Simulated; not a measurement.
# TiGe2: shifting one sublattice, part 3 of 3

Aim: for TiGe2, relax the cell and map the energy as every Ti atom is pushed off its site.

DFT PBEsol, scalar-relativistic, plane waves, PAW.

### 4 The reference: the undisturbed cell on the scan's mesh

Contents of input.yaml:

```yaml
crystal:
  lattice:
    - [0.0, 4.3662649889, 4.2629633777]
    - [2.496197619, 0.0, 4.2629633777]
    - [2.496197619, 4.3662649889, 0.0]
  atoms:
    - { symbol: Ti, position: [0.0, 0.0, 0.0] }
    - { symbol: Ti, position: [0.25, 0.25, 0.25] }
    - { symbol: Ge, position: [0.6683267702, 0.6683267702, 0.3316732298] }
    - { symbol: Ge, position: [0.3316732298, 0.3316732298, 0.6683267702] }
    - { symbol: Ge, position: [0.5816732298, 0.5816732298, 0.9183267702] }
    - { symbol: Ge, position: [0.9183267702, 0.9183267702, 0.5816732298] }
basis:
  ecutwfc: 420
kpoints:
  mp_grid: { grid: [12, 12, 12] }
hamiltonian:
  xc: pbesol
scf:
  occupations: { method: gaussian, width: 0.15 }
output:
  forces: true
  stress: true
  eigenvalues: true
```

Launch:

```bash
$ dft run input.yaml --threads 1 --pin off --max-ram 2560MiB --backend cpu --events-out ev --progress --plain --runs-dir out
```

Output:

```text
Warning: RAYON_NUM_THREADS=1 ignored (pool sized by the plan → 1); use --threads N
Engine: dft, aarch64-unknown-linux-gnu
Pseudopotentials: kind: paw
Pseudopotential: Ti, paw, valence charge 12, recommended cutoff 420 eV (normal), Ti.paw
Pseudopotential: Ge, paw, valence charge 14, recommended cutoff 420 eV (normal), Ge.paw
Functional definition: PBEsol
  exchange = pbesol_x
  correlation = pbesol_c
Crystal: 6 atoms, lattice volume = 92.925 Å³
Basis set: ecut = 420 eV, 1841 PW (Γ), exchange–correlation on 90×72×72 points (8 copies of the dense FFT grid, shifted against one another)
Bands: 48, of which v1, the nominal top of the filled ones, is band 40 counted from 1 (39 counted from 0)
Symmetry: 8 space group operations
Space group: Fddd (ITA 70), of the structure as read, at distance tolerance 4.5e-5 Å
k-points: 280 of 1728
Non-local potential: Ti, projectors of the file, l = 0: 3, l = 1: 2, l = 2: 3, l = 3: 1
Non-local potential: Ge, projectors of the file, l = 0: 2, l = 1: 2, l = 2: 3, l = 3: 1
PAW form: soft (Blöchl's): semilocal exchange-correlation on the pseudo side does not see the compensation charge
PAW frozen core: Ti, regenerated for the run's functional, and the local potential with it (the file was generated under x = pbe(κ = 0.804, μ = 0.2195149727645171), c = pbe(β = 0.06672455060314922))
PAW frozen core: Ge, regenerated for the run's functional, and the local potential with it (the file was generated under x = pbe(κ = 0.804, μ = 0.2195149727645171), c = pbe(β = 0.06672455060314922))
PAW one-centre angular grid: Ti, 590 points (default); XC on 64 Gauss nodes
PAW one-centre angular grid: Ge, 590 points (default); XC on 64 Gauss nodes
Initial density: superposition of atomic densities (neutral atoms: chi_scale 0, normalization atom), corrected by the library's trained network
Initial wavefunctions: pseudopotential atomic-orbital guess
Functional: x = pbesol(κ = 0.804, μ = 0.12345679012345678), c = pbesol(β = 0.046)
SCF iter   1: F=—  HF=-21964.938171 eV  |F-HF|=—  |Δ(HF+E_count)|=         —  Δρ=3.82e-3  dr2=8.08e-3  ethr=1.77e-3  ⟨swp⟩=5.7  Hψ=53693  notcnv=0
preconditioner: auto → Kerker (q_TF=auto, 2.661 Å⁻¹)  [metal: Δε(μ)=0.003 eV  Ē_g=21.488 eV  σ=0.150 eV  W_gap=0.01  n_scr=34 (ndim 8)  ℏωp=33.6 eV  f_vac=0.000  D(μ)=2.28/eV (n_scr^D=16)]
SCF iter   2: F=—  HF=-21964.935636 eV  |F-HF|=—  |Δ(HF+E_count)|=   2.53e-3  Δρ=1.90e-3  dr2=2.24e-3  ethr=1.01e-5  ⟨swp⟩=2.0  Hψ=24659  notcnv=0
SCF iter   3: F=—  HF=-21964.935494 eV  |F-HF|=—  |Δ(HF+E_count)|=   1.43e-4  Δρ=7.83e-4  dr2=6.66e-4  ethr=2.80e-6  ⟨swp⟩=2.8  Hψ=22041  notcnv=0
SCF iter   4: F=—  HF=-21964.935391 eV  |F-HF|=—  |Δ(HF+E_count)|=   1.02e-4  Δρ=2.02e-4  dr2=6.90e-5  ethr=8.33e-7  ⟨swp⟩=2.0  Hψ=16325  notcnv=0
SCF iter   5: F=—  HF=-21964.935371 eV  |F-HF|=—  |Δ(HF+E_count)|=   1.99e-5  Δρ=4.72e-5  dr2=1.46e-6  ethr=8.62e-8  ⟨swp⟩=2.0  Hψ=16286  notcnv=0
SCF iter   6: F=-21964.935372 eV  HF=-21964.935372 eV  |F-HF|=4.30e-8  |Δ(HF+E_count)|=   1.78e-7  Δρ=8.84e-6  dr2=8.18e-8  ethr=1.25e-10  ⟨swp⟩=6.3  Hψ=52712  notcnv=0
SCF 1 converged in 6 iterations: F = -21964.935372 eV  dr2 = 8.18e-8
SCF converged after 6 iterations
Free energy (F): -21964.935372 eV
Harris-Foulkes:  -21964.935372 eV  (|F-HF|=4.30e-8)
Internal energy: -21964.909584 eV  (E = F + TS)
E sigma→0 (E₀):  -21964.922478 eV
Entropy (-TS):   -0.025788 eV (-4.298 meV/atom)
Fermi energy:    14.198286 eV
--- Per-component energies (eV) ---
  E_band       = -565.583639
  E_kinetic    = 1000.035260
  E_local      = -9454.895951  (includes V_loc(G=0)·N_el)
  E_nonlocal   = 1698.401400
  E_hartree    = 4146.470723
  E_xc         = -500.129603
  E_vxc        = -510.962926  (∫ρ·V_xc dr)
  E_paw        = -9960.096306  (= ΣΔE_a)
  E_vpaw       = -1591.102268  (= ΣTr[D̂ρ^β])
  E_aug_tail   = 0.001252  (compensation charges beyond the density's cutoff)
  E_ewald      = -8898.646873
  E_core_change = 3.950514  (= ΣΔE_core)
  E_smearing   = -0.025788  (= −TS)
  E_closure    = -0.000000  (closes the sum)
  Σ components = -21964.935372   (vs F -21964.935372, Δ=0.00e0)
--- Forces (eV/Å), atoms counted from 1 ---
  atom   1  Ti    -0.00000000     0.00000000     0.00000000
  atom   2  Ti     0.00000000     0.00000000     0.00000000
  atom   3  Ge     0.00000000     0.00000000     0.00779614
  atom   4  Ge     0.00000000     0.00000000    -0.00779614
  atom   5  Ge     0.00000000     0.00000000    -0.00779614
  atom   6  Ge     0.00000000     0.00000000     0.00779614
  max |Σ_I F_I| component: 8.67e-19 eV/Å
--- Stress (GPa, compression-positive) ---
        0.040285       0.000000       0.000000
        0.000000       0.019290       0.000000
        0.000000       0.000000      -0.013193
  P = ⅓ Tr σ = 0.0155 GPa (0.155 kbar)
--- Band table (eV; the first three rows and the last of 280) ---
  k-point 0: bands = ["-42.2079", "-42.1887", "-18.6582", "-18.6572", "-18.6131", "-18.6000", "-18.5726", "-18.5673", "-10.2656", "-10.2392", "-10.2101", "-10.1907", "-10.1657", "-10.1569", "-10.1559", "-10.1434", "-10.1385", "-10.1369", "-10.1206", "-10.1001", "-10.0960", "-10.0942", "-10.0895", "-10.0878", "-10.0688", "-10.0685", "-10.0552", "-10.0121", "1.1750", "6.6509", "7.1720", "9.0419", "9.2067", "9.6648", "10.4748", "11.5668", "12.1958", "12.2243", "12.4598", "12.7015", "13.3031", "15.8938", "16.5664", "16.7195", "17.0990", "17.2828", "17.5590", "17.5622"]
  k-point 1: bands = ["-42.2076", "-42.1890", "-18.6586", "-18.6567", "-18.6139", "-18.5999", "-18.5726", "-18.5676", "-10.2658", "-10.2413", "-10.2092", "-10.1866", "-10.1733", "-10.1603", "-10.1514", "-10.1449", "-10.1408", "-10.1324", "-10.1215", "-10.1009", "-10.0949", "-10.0928", "-10.0896", "-10.0875", "-10.0682", "-10.0648", "-10.0560", "-10.0133", "1.2434", "6.5615", "7.0478", "8.5016", "9.5734", "9.8908", "10.5313", "11.6545", "11.8296", "12.2162", "12.7274", "12.8622", "13.2938", "15.8394", "16.5670", "16.7225", "16.9776", "17.0296", "17.3130", "17.5958"]
  k-point 2: bands = ["-42.2069", "-42.1896", "-18.6601", "-18.6545", "-18.6163", "-18.5993", "-18.5735", "-18.5678", "-10.2658", "-10.2452", "-10.2084", "-10.1848", "-10.1774", "-10.1682", "-10.1514", "-10.1457", "-10.1394", "-10.1290", "-10.1202", "-10.1016", "-10.0952", "-10.0913", "-10.0882", "-10.0831", "-10.0671", "-10.0595", "-10.0557", "-10.0169", "1.4461", "6.3419", "6.6559", "8.0211", "9.6571", "10.2241", "10.7598", "11.4654", "11.9271", "12.3701", "12.8480", "13.1646", "13.4247", "15.6661", "16.4663", "16.5974", "16.7665", "16.9234", "17.0811", "17.6451"]
  k-point 279: bands = ["-42.1982", "-42.1982", "-18.6427", "-18.6427", "-18.6173", "-18.6173", "-18.5767", "-18.5767", "-10.2554", "-10.2554", "-10.1938", "-10.1938", "-10.1921", "-10.1921", "-10.1556", "-10.1556", "-10.1431", "-10.1431", "-10.1016", "-10.1016", "-10.0891", "-10.0891", "-10.0714", "-10.0714", "-10.0662", "-10.0662", "-10.0323", "-10.0323", "3.0793", "3.0793", "7.8041", "7.8041", "9.5609", "9.5609", "11.8075", "11.8075", "11.8111", "11.8111", "13.3539", "13.3539", "15.3483", "15.3483", "16.6192", "16.6192", "17.0742", "17.0742", "17.1628", "17.1628"]
```

It took 80 s on 1 thread of Arm Neoverse V1, shared host; peak memory 1 GiB.

Reference values: F = -21964.9354 eV; pressure 0.02 GPa; largest force 0.008 eV/Å; gap on the mesh none (metal).

### 5 Next: shifting one sublattice

Every Ti atom is moved by x along the Cartesian unit vector (0.867, 0.000, 0.498); the cell and all other atoms stay fixed. Forces below are components along that vector, summed over the moved atoms.

### 6 At x = -0.500 Å

input.yaml: that of step 4 with these lines changed.

```diff
@@ -6,4 +6,4 @@
   atoms:
-    - { symbol: Ti, position: [0.0, 0.0, 0.0] }
-    - { symbol: Ti, position: [0.25, 0.25, 0.25] }
+    - { symbol: Ti, position: [0.0575952337, -0.1160553011, -0.0575952337] }
+    - { symbol: Ti, position: [0.3075952337, 0.1339446989, 0.1924047663] }
     - { symbol: Ge, position: [0.6683267702, 0.6683267702, 0.3316732298] }
```

Launch:

```bash
$ dft run input.yaml --threads 1 --pin off --max-ram 2560MiB --backend cpu --events-out ev --progress --plain --runs-dir out
```

Output (excerpt; [...] marks lines left out):

```text
Warning: RAYON_NUM_THREADS=1 ignored (pool sized by the plan → 1); use --threads N
[...]
[... 4 set-up lines as earlier in the session ...]
[...]
Crystal: 6 atoms, lattice volume = 92.925 Å³
[...]
  atom   3  Ge    -0.95869812     1.81256999    -0.58263070
  atom   4  Ge    -2.48532688    -0.93046950    -1.42709252
  atom   5  Ge    -2.48532688     0.93046950    -1.42709252
  atom   6  Ge    -0.95869812    -1.81256999    -0.58263070
[...]
--- Stress (GPa, compression-positive) ---
       12.875201       0.000000       5.141199
        0.000000      10.904181       0.000000
        5.141201       0.000000       5.466387
  P = ⅓ Tr σ = 9.7486 GPa (97.486 kbar)
--- Band table (eV; the first three rows and the last of 476) ---
[...]
```

Wall time 3.9 min (1 thread of Arm Neoverse V1, shared host); peak memory 1.5 GiB.

### 7 At x = 0.375 Å

input.yaml: that of step 6 with these lines changed.

```diff
@@ -6,4 +6,4 @@
   atoms:
-    - { symbol: Ti, position: [0.0575952337, -0.1160553011, -0.0575952337] }
-    - { symbol: Ti, position: [0.3075952337, 0.1339446989, 0.1924047663] }
+    - { symbol: Ti, position: [-0.0431964253, 0.0870414758, 0.0431964253] }
+    - { symbol: Ti, position: [0.2068035747, 0.3370414758, 0.2931964253] }
     - { symbol: Ge, position: [0.6683267702, 0.6683267702, 0.3316732298] }
```

Launch:

```bash
$ dft run input.yaml --threads 1 --pin off --max-ram 2560MiB --backend cpu --events-out ev --progress --plain --runs-dir out
```

Output (excerpt; [...] marks lines left out):

```text
Warning: RAYON_NUM_THREADS=1 ignored (pool sized by the plan → 1); use --threads N
[...]
[... 4 set-up lines as earlier in the session ...]
[...]
Crystal: 6 atoms, lattice volume = 92.925 Å³
[...]
  atom   3  Ge     1.54691163    -0.80328313     0.89550205
  atom   4  Ge     0.81522399     1.28338781     0.48731115
  atom   5  Ge     0.81522399    -1.28338781     0.48731115
  atom   6  Ge     1.54691163     0.80328313     0.89550205
[...]
--- Stress (GPa, compression-positive) ---
        6.799829       0.000000       2.662371
        0.000000       6.483661       0.000000
        2.662371       0.000000       2.794813
  P = ⅓ Tr σ = 5.3594 GPa (53.594 kbar)
--- Band table (eV; the first three rows and the last of 476) ---
[...]
```

It took 3.9 min on 1 thread of Arm Neoverse V1, shared host; peak memory 1.5 GiB.

### 8 At x = -0.250 Å

input.yaml: that of step 7 with these lines changed.

```diff
@@ -6,4 +6,4 @@
   atoms:
-    - { symbol: Ti, position: [-0.0431964253, 0.0870414758, 0.0431964253] }
-    - { symbol: Ti, position: [0.2068035747, 0.3370414758, 0.2931964253] }
+    - { symbol: Ti, position: [0.0287976169, -0.0580276505, -0.0287976169] }
+    - { symbol: Ti, position: [0.2787976169, 0.1919723495, 0.2212023831] }
     - { symbol: Ge, position: [0.6683267702, 0.6683267702, 0.3316732298] }
```

Launch:

```bash
$ dft run input.yaml --threads 1 --pin off --max-ram 2560MiB --backend cpu --events-out ev --progress --plain --runs-dir out
```

Output (excerpt; [...] marks lines left out):

```text
Warning: RAYON_NUM_THREADS=1 ignored (pool sized by the plan → 1); use --threads N
[...]
[... 4 set-up lines as earlier in the session ...]
[...]
Crystal: 6 atoms, lattice volume = 92.925 Å³
[...]
  atom   3  Ge    -0.60455234     0.80637282    -0.35267692
  atom   4  Ge    -0.89191618    -0.59972494    -0.52182008
  atom   5  Ge    -0.89191618     0.59972494    -0.52182008
  atom   6  Ge    -0.60455234    -0.80637282    -0.35267692
[...]
--- Stress (GPa, compression-positive) ---
        2.886734       0.000000       1.120980
        0.000000       3.037886       0.000000
        1.120980       0.000000       1.122443
  P = ⅓ Tr σ = 2.3490 GPa (23.490 kbar)
--- Band table (eV; the first three rows and the last of 476) ---
[...]
```

It took 3.9 min on 1 thread of Arm Neoverse V1, shared host; peak memory 1.5 GiB.

### 9 Results of the scan

This closing sums up all parts; the change of volume counts from the start in part 1.

All points in order; energies are free energies above the reference cell:

```tsv
x (Å)	ΔE (meV/cell)	force on the moved atoms (eV/Å)	pressure (GPa)
-0.500	1815.1	7.975	9.7
-0.250	426.2	3.466	2.3
0.000	0.0	0.000	0.0
0.375	981.6	-5.474	5.4
```

### 10 Results

This closing draws on all 3 parts. Changes of volume or cell count from the first structure of part 1.

| quantity | value |
| --- | --- |
| relaxed cell (conventional) | a = 4.992 Å, b = 8.526 Å, c = 8.733 Å, α = 90.00°, β = 90.00°, γ = 90.00° |
| space group (0.01 Å) | Fddd (No. 70) |
| volume | 15.49 Å³/atom |
| formation energy (elements from runs with the same settings, not shown) | -0.53 eV/atom |
| force constant along x, from the points at -0.250, 0 and 0.375 Å | 14.16 eV/Å² for the 2 moved atoms together |

In words: Relaxation lowered the volume by 3.0 %. The shape changed too: the edges of the input's cell moved by -1.1, -3.1, +1.0 %. Near the site the force constant is 14.16 eV/Å² for the 2 atoms together, 7.08 on average. The step of 0.38 Å is wide, so anharmonic terms mix in. No sampled point lies below the undisturbed cell.
